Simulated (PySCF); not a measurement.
**CH2=CFCOOEt (C5H7FO2): NMR shifts**

Aim: predict the NMR shifts of CH2=CFCOOEt (C5H7FO2) (`C=C(F)C(=O)OCC`).

Computed with PySCF 2.14.0, with density-fitted response routines of our own, on a single molecule in the gas phase. Atoms are numbered from 0 throughout.

### Step 1. The molecule as given

15 atoms, charge 0, multiplicity 1; geometry from: GFN2-xTB.

Bonds of the start (Å): C0–C1 1.32, C1–F2 1.34, C1–C3 1.49, C3–O4 1.21, C3–O5 1.33, O5–C6 1.43, C6–C7 1.52, C0–H8 1.07, C0–H9 1.08, C6–H10 1.10, C6–H11 1.10, C7–H12 1.09, C7–H13 1.09, C7–H14 1.09.

### Step 2. Shielding tensors: PBE0/pcSseg-1

What the job is given:

```
{"job": {"kind": "nmr", "xc": "PBE0", "basis": "pcSseg-1"}, "charge": 0, "multiplicity": 1}
C      3.269549     0.161579     0.315397
C      2.031741     0.404737    -0.086527
F      1.775677     1.279596    -1.075173
C      0.827129    -0.250002     0.500621
O      0.885860    -1.057358     1.395023
O     -0.290953     0.163869    -0.078018
C     -1.510845    -0.399173     0.407540
C     -2.658793     0.205481    -0.376927
H      3.431606    -0.543956     1.108719
H      4.116343     0.650974    -0.130800
H     -1.468101    -1.487119     0.285003
H     -1.596068    -0.181608     1.477987
H     -2.673541     1.283972    -0.246531
H     -2.545109    -0.013752    -1.434886
H     -3.598910    -0.209252    -0.025788
```

With the program's defaults for keys left out, this is: GIAO PBE0/pcSseg-1 NMR shielding, non-relativistic, gas phase.

Predict these results of the whole session: 13C shifts against TMS (PBE0/pcSseg-1); 1H shifts against TMS (PBE0/pcSseg-1, means over atoms taken as alike); 19F shifts against CFCl3 (PBE0/pcSseg-1); 17O shifts against H2O (PBE0/pcSseg-1).

**Answer**, as computed:

```
                                                              quantity                                value
                                13C shifts against TMS (PBE0/pcSseg-1)  167.5, 165.5, 110.4, 64.6, 15.8 ppm
1H shifts against TMS (PBE0/pcSseg-1, means over atoms taken as alike)           6.08, 5.55, 4.28, 1.46 ppm
                              19F shifts against CFCl3 (PBE0/pcSseg-1)                           -119.3 ppm
                                17O shifts against H2O (PBE0/pcSseg-1)                     417.7, 213.3 ppm
                              measured, and computed on the same scale              F2 δ -117.6, -119.3 ppm
```

What this shows: At PBE0/pcSseg-1: Shielding is most anisotropic at O4 (span 648 ppm, paramagnetic term -485 ppm). The one measured 19F shift is missed by -1.7 ppm (computed less measured, unscaled). Vibration, temperature and solvent are missing from the calculation, and it holds one conformer, so part of the miss against the measured shifts is not the functional's.

**Sources of the measured values.**

G. Saielli, R. Bini, A. Bagno, Computational 19F NMR. 2. Organic compounds, RSC Adv. 2014, ESI (exp. from Berger-Braun-Kalinowski 1994 and Everett 1995) reports: 19F shift of F2 against CFCl3 (phase not stated) -117.6 ppm.

Run time: the PBE0/pcSseg-1 NMR shielding run behind this (15 atoms in its input) took 16 s of wall time on one thread (processor not recorded).
